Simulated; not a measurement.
# BGeN (triplet): correlated methods under varied settings at a displaced geometry (v2)

What do other methods and options give for BGeN (triplet) at this geometry, and how long do they take?

Program: an electronic-structure code, Gaussian basis. Level of theory: the settings change from run to run. These are calculated values, not measurements.

29 further runs of the same task are left out: 8 for a known fault of the program, 9 that didn't finish, 12 set aside as unsound or not needed. Runs told in other sessions of the task aren't counted.

## Step 1: The geometry

The geometry is a PBE0/def2-TZVP stationary point (not a proven minimum) with its atoms shifted at random (size 0.100 Å). No spin-orbit coupling is included. The filled d shell of Ge may be among the frozen orbitals whatever the setting's name suggests.

3 atoms, charge 0, spin multiplicity 3.

Atoms are counted from 1 here; the program's logs count them from 0.

Bond lengths: B1–N2 1.289 Å, N2–Ge3 1.794 Å. Angles: B1–N2–Ge3 170.1°.

## Step 2: CCSD(T)/cc-pVDZ

in.yaml reads:

```yaml
crystal:
  periodic: [false, false, false]
  atoms:
    - {symbol: B, position_ang: [0.084376, 0.005225, -1.449602]}
    - {symbol: N, position_ang: [-0.080498, 0.013599, -0.171109]}
    - {symbol: Ge, position_ang: [-0.003878, -0.018825, 1.620711]}
basis:
  gaussian: {orbitals: cc-pVDZ, point_charges: [{charge: -1.00, position_ang: [3.038, -0.193, 0.746]}]}
magnetization: {spin_polarized: true, initial_magnetization: 2}
hamiltonian: {xc: {name: B3LYP}}
correlation: {method: ccsd_t, electrons: outside_noble_gas, diis_vectors: 2}
```

Started as:

```sh
> dft run in.yaml --threads 1 --pin off --events-out ev --progress --plain --max-ram 2393MiB
```

Log (excerpt; [...] marks lines left out):

```text
Functional definition: B3LYP
  name "B3LYP"
  cite "Stephens, Devlin, Chabalowski & Frisch, J. Phys. Chem. 98, 11623 (1994) doi:10.1021/j100096a001"
  cite "Becke, Phys. Rev. A 38, 3098 (1988) doi:10.1103/PhysRevA.38.3098"
  cite "Lee, Yang & Parr, Phys. Rev. B 37, 785 (1988) doi:10.1103/PhysRevB.37.785"
  cite "Vosko, Wilk & Nusair, Can. J. Phys. 58, 1200 (1980) doi:10.1139/p80-159"
[...]
598 factors; integrals over basis functions are off by at most 1.2e-3 eV
[...]
mean field -58682.58653868 eV, -2156.5452788106 hartree, gradient 4.5e-6 eV, S^2 2.020645; 3 other end points of the search recorded, 0 dependent functions left out
16 core orbitals not correlated: weight in the atoms' cores, before any rotation towards them, 0.998 or more for the frozen orbitals, at most 0.002 for the correlated occupied ones
reference -58624.22525749 eV, -2154.4005412856 hartree; 7, 5 occupied and 32, 34 virtual orbitals, 598 factors
second order -7.97396738 eV of doubles, -0.37615004 eV of singles
cycle   1  -7.82954355 eV  change    5.1e-1 eV  update   1.1e-1
[...]
cycle  16  -8.29991927 eV  change   -2.7e-6 eV  update   1.4e-5
perturbative correction -0.41772376 eV, -0.0153510650 hartree
Total energy: -58632.94290052 eV, -2154.7209087580 hartree
```

It took 9 s on 1 thread of Arm Neoverse N1, shared host.

From the report: ⟨S²⟩ of the determinant 2.021 (pure triplet: 2.00); correlation -8.7176 eV; T1 0.020; largest double amplitude 0.05. The orbitals are Kohn-Sham ones, so correlation energy and T1 don't compare with those on Hartree-Fock orbitals.

## Step 3: HF (UHF)/6-31G

in.yaml reads:

```yaml
crystal:
  periodic: [false, false, false]
  atoms:
    - {symbol: B, position_ang: [0.084376, 0.005225, -1.449602]}
    - {symbol: N, position_ang: [-0.080498, 0.013599, -0.171109]}
    - {symbol: Ge, position_ang: [-0.003878, -0.018825, 1.620711]}
basis:
  gaussian: {orbitals: 6-31G}
magnetization: {spin_polarized: true, initial_magnetization: 2}
hamiltonian: {xc: hf}
output: {forces: true, orbitals: {seedname: orbitals}}
```

Launched as before.

Log (excerpt; [...] marks lines left out):

```text
Functional definition: HF
  name "HF"
  cite "Fock, Z. Phys. 61, 126 (1930) doi:10.1007/BF01340294"
  parent pbe
[...]
509 factors; integrals over basis functions are off by at most 4.8e-4 eV
[...]
mean field -58615.46860682 eV, -2154.0787403090 hartree, gradient 4.9e-9 eV, S^2 2.159972; 5 other end points of the search recorded, 0 dependent functions left out
[...]
reference -58615.46860682 eV, -2154.0787403090 hartree; 23, 21 occupied and 24, 26 virtual orbitals, 509 factors
Total energy: -58615.46860682 eV, -2154.0787403090 hartree
Atom 0 at     0.084376     0.005225    -1.449602 Å, force    -0.342976     0.033361     1.326504 eV/Å
Atom 1 at    -0.080498     0.013599    -0.171109 Å, force     0.447926    -0.043471    -1.740681 eV/Å
Atom 2 at    -0.003878    -0.018825     1.620711 Å, force    -0.104950     0.010110     0.414178 eV/Å
Dipole moment:     0.064875    -0.007709    -0.133951 e Å
```

Wall time 5.5 s (1 thread of Arm Neoverse N1, shared host).

From the report: ⟨S²⟩ of the determinant 2.160 (pure triplet: 2.00).

## Step 4: HF (UHF)/def2-SVP

in.yaml, as its differences from that of step 3:

```diff
@@ -7,5 +7,5 @@
 basis:
-  gaussian: {orbitals: 6-31G}
+  gaussian: {orbitals: def2-SVP, fitting: {mean_field: def2-universal-jkfit}}
 magnetization: {spin_polarized: true, initial_magnetization: 2}
 hamiltonian: {xc: hf}
-output: {forces: true, orbitals: {seedname: orbitals}}
+output: {orbitals: {seedname: orbitals}}
```

The command is unchanged.

Log (excerpt; [...] marks lines left out):

```text
Functional definition: HF
  name "HF"
  cite "Fock, Z. Phys. 61, 126 (1930) doi:10.1007/BF01340294"
  parent pbe
[...]
418 factors; integrals over basis functions are off by at most 7.1e-2 eV
[...]
mean field -58616.30814665 eV, -2154.1095928287 hartree, gradient 4.0e-6 eV, S^2 2.152289; 4 other end points of the search recorded, 0 dependent functions left out
reference -58616.30814665 eV, -2154.1095928287 hartree; 23, 21 occupied and 37, 39 virtual orbitals, 418 factors
Total energy: -58616.30814665 eV, -2154.1095928287 hartree
```

Wall time 7.5 s (1 thread of Arm Neoverse N1, shared host).

From the report: ⟨S²⟩ of the determinant 2.152 (pure triplet: 2.00).

## Step 5: MP2 on ROHF/6-31G

in.yaml reads:

```yaml
crystal:
  periodic: [false, false, false]
  atoms:
    - {symbol: B, position_ang: [0.084376, 0.005225, -1.449602]}
    - {symbol: N, position_ang: [-0.080498, 0.013599, -0.171109]}
    - {symbol: Ge, position_ang: [-0.003878, -0.018825, 1.620711]}
basis:
  gaussian: {orbitals: 6-31G}
magnetization: {spin_polarized: false, initial_magnetization: 2}
correlation: {method: mp2, electrons: valence}
```

Same command.

Log (excerpt; [...] marks lines left out):

```text
Functional definition: HF
  name "HF"
  cite "Fock, Z. Phys. 61, 126 (1930) doi:10.1007/BF01340294"
  parent pbe
[...]
509 factors; integrals over basis functions are off by at most 4.8e-4 eV
[...]
mean field -58615.18362758 eV, -2154.0682675151 hartree, gradient 1.3e-9 eV, S^2 2.000000; 10 other end points of the search recorded, 0 dependent functions left out
[...]
11 core orbitals not correlated: weight in the atoms' cores, before any rotation towards them, 1.000 or more for the frozen orbitals, at most 0.000 for the correlated occupied ones
reference -58615.18362758 eV, -2154.0682675151 hartree; 12, 10 occupied and 24, 26 virtual orbitals, 509 factors
second order -9.35100899 eV of doubles, -0.06481257 eV of singles
Total energy: -58624.59944914 eV, -2154.4142925752 hartree
```

Wall time 10 s (1 thread of Arm Neoverse N1, shared host).

## Step 6: NEVPT4(SD)(6,6)/STO-3G

in.yaml, as its differences from that of step 5:

```diff
@@ -7,4 +7,5 @@
 basis:
-  gaussian: {orbitals: 6-31G}
+  gaussian: {orbitals: STO-3G}
 magnetization: {spin_polarized: false, initial_magnetization: 2}
-correlation: {method: mp2, electrons: valence}
+correlation: {method: fic_nevpt4_sd, electrons: outside_noble_gas, active_space: {window: {electrons: 6, orbitals: 6}, states: [{multiplicity: 3, weights: [0.5, 0.5, 0.5, 1]}]}}
+accuracy: high
```

The command is unchanged.

Log (excerpt; [...] marks lines left out):

```text
Functional definition: HF
  name "HF"
  cite "Fock, Z. Phys. 61, 126 (1930) doi:10.1007/BF01340294"
  parent pbe
[...]
404 factors; integrals over basis functions are off by at most 9.6e-9 eV
[...]
mean field -57953.40115340 eV, -2129.7482101612 hartree, gradient 9.9e-9 eV, S^2 2.000000; 10 other end points of the search recorded, 0 dependent functions left out
reference -57953.40115340 eV, -2129.7482101612 hartree; 23, 21 occupied and 5, 7 virtual orbitals, 404 factors
state -57954.60926920 eV, -2129.7926075982 hartree
state -57954.16534394 eV, -2129.7762936457 hartree
state -57951.42951599 eV, -2129.6757538229 hartree
state -57951.29496272 eV, -2129.6708090816 hartree
state -57954.60926920 eV, -2129.7926075982 hartree; corrected -57957.66370420 eV, -2129.9048560138 hartree
state -57954.16534394 eV, -2129.7762936457 hartree; corrected -57957.52745829 eV, -2129.8998490690 hartree
state -57951.42951599 eV, -2129.6757538229 hartree; corrected -57954.50403368 eV, -2129.7887402642 hartree
state -57951.29496272 eV, -2129.6708090816 hartree; corrected -57953.70959304 eV, -2129.7595451090 hartree
an earlier search ended where averaged states of different weights were degenerate, so these states were given the mean of their weights and the orbitals were optimised with it; in the result, neighbours among these states lie up to 1.3e-1 eV apart
Total energy: -57955.50232051 eV, -2129.8254266285 hartree
```

It took 7.5 s on 1 thread of Arm Neoverse N1, shared host.

From the report: 200 determinants; active occupations (of the averaged states) 1.69, 1.61, 1.26, 0.80, 0.52, 0.12.

## Step 7: BCCD on ROHF/cc-pVDZ

in.yaml reads:

```yaml
crystal:
  periodic: [false, false, false]
  atoms:
    - {symbol: B, position_ang: [0.084376, 0.005225, -1.449602]}
    - {symbol: N, position_ang: [-0.080498, 0.013599, -0.171109]}
    - {symbol: Ge, position_ang: [-0.003878, -0.018825, 1.620711]}
basis:
  gaussian: {orbitals: cc-pVDZ}
magnetization: {spin_polarized: false, initial_magnetization: 2}
correlation: {method: bccd, electrons: valence}
scf: {lower_state_search: light}
```

Same command.

Log (excerpt; [...] marks lines left out):

```text
Functional definition: HF
  name "HF"
  cite "Fock, Z. Phys. 61, 126 (1930) doi:10.1007/BF01340294"
  parent pbe
[...]
598 factors; integrals over basis functions are off by at most 1.2e-3 eV
[...]
mean field -58624.11706590 eV, -2154.3965653180 hartree, gradient 4.3e-9 eV, S^2 2.000000; 11 other end points of the search recorded, 0 dependent functions left out
[...]
determinant -58624.11706590 eV, -2154.3965653180 hartree, with singles and doubles -58632.63881039 eV, -2154.7097336517 hartree
determinant -58624.10990109 eV, -2154.3963020161 hartree, with singles and doubles -58632.62868650 eV, -2154.7093616057 hartree
determinant -58622.02319695 eV, -2154.3196170533 hartree, with singles and doubles -58629.97972435 eV, -2154.6120140421 hartree
determinant -58621.78707273 eV, -2154.3109396482 hartree, with singles and doubles -58629.76216670 eV, -2154.6040189460 hartree
determinant -58621.74886167 eV, -2154.3095354180 hartree, with singles and doubles -58629.75057061 eV, -2154.6035927976 hartree
determinant -58624.11706590 eV, -2154.3965653180 hartree, with singles and doubles -58632.63986473 eV, -2154.7097723980 hartree
determinant -58624.10990109 eV, -2154.3963020161 hartree, with singles and doubles -58632.62975332 eV, -2154.7094008108 hartree
11 core orbitals not correlated: weight in the atoms' cores, before any rotation towards them, 1.000 or more for the frozen orbitals, at most 0.000 for the correlated occupied ones
reference -58624.11706590 eV, -2154.3965653180 hartree; 12, 10 occupied and 32, 34 virtual orbitals, 598 factors
second order -7.92762626 eV of doubles, -0.09921221 eV of singles
cycle   1  -8.48317388 eV  change    4.0e-2 eV  update   2.2e-2
[...]
cycle  10  -8.49463205 eV  change    1.1e-5 eV  update   1.9e-5
Total energy: -58632.61169795 eV, -2154.7087372879 hartree
```

It took 50 s on 1 thread of Arm Neoverse N1, shared host.

From the report: correlation -8.4946 eV; largest double amplitude 0.07.

## Step 8: The runs in one table

| level | correlated | functions | energy (eV) | time |
| --- | --- | --- | --- | --- |
| CCSD(T)/cc-pVDZ (beside a point charge, on B3LYP orbitals) | outside noble gas | 55 | -58632.9429 | 9 s |
| HF (UHF)/6-31G |  | 47 | -58615.4686 | 5.5 s |
| HF (UHF)/def2-SVP |  | 60 | -58616.3081 | 7.5 s |
| MP2 on ROHF/6-31G | valence | 47 | -58624.5994 | 10 s |
| NEVPT4(SD)(6,6)/STO-3G (mean of several states) | outside noble gas | 28 | -57955.5023 | 7.5 s |
| BCCD on ROHF/cc-pVDZ | valence | 55 | -58632.6117 | 50 s |

## Step 9: Results

| quantity | value |
| --- | --- |
| runs | 6 |
| quickest | HF (UHF)/6-31G, 5.5 s |
| slowest | BCCD on ROHF/cc-pVDZ, 50 s |

**Reading.** Total energies in different bases, with other cores or another treatment of relativity can't be set against each other. «valence» and «outside noble gas» are the program's key words; the logs give how many orbitals each freezes, and for Ga to Kr the 3d shell needn't follow the word's plain sense. BCCD on ROHF/cc-pVDZ took 9 times as long as HF (UHF)/6-31G; the jobs differ in more than the method.
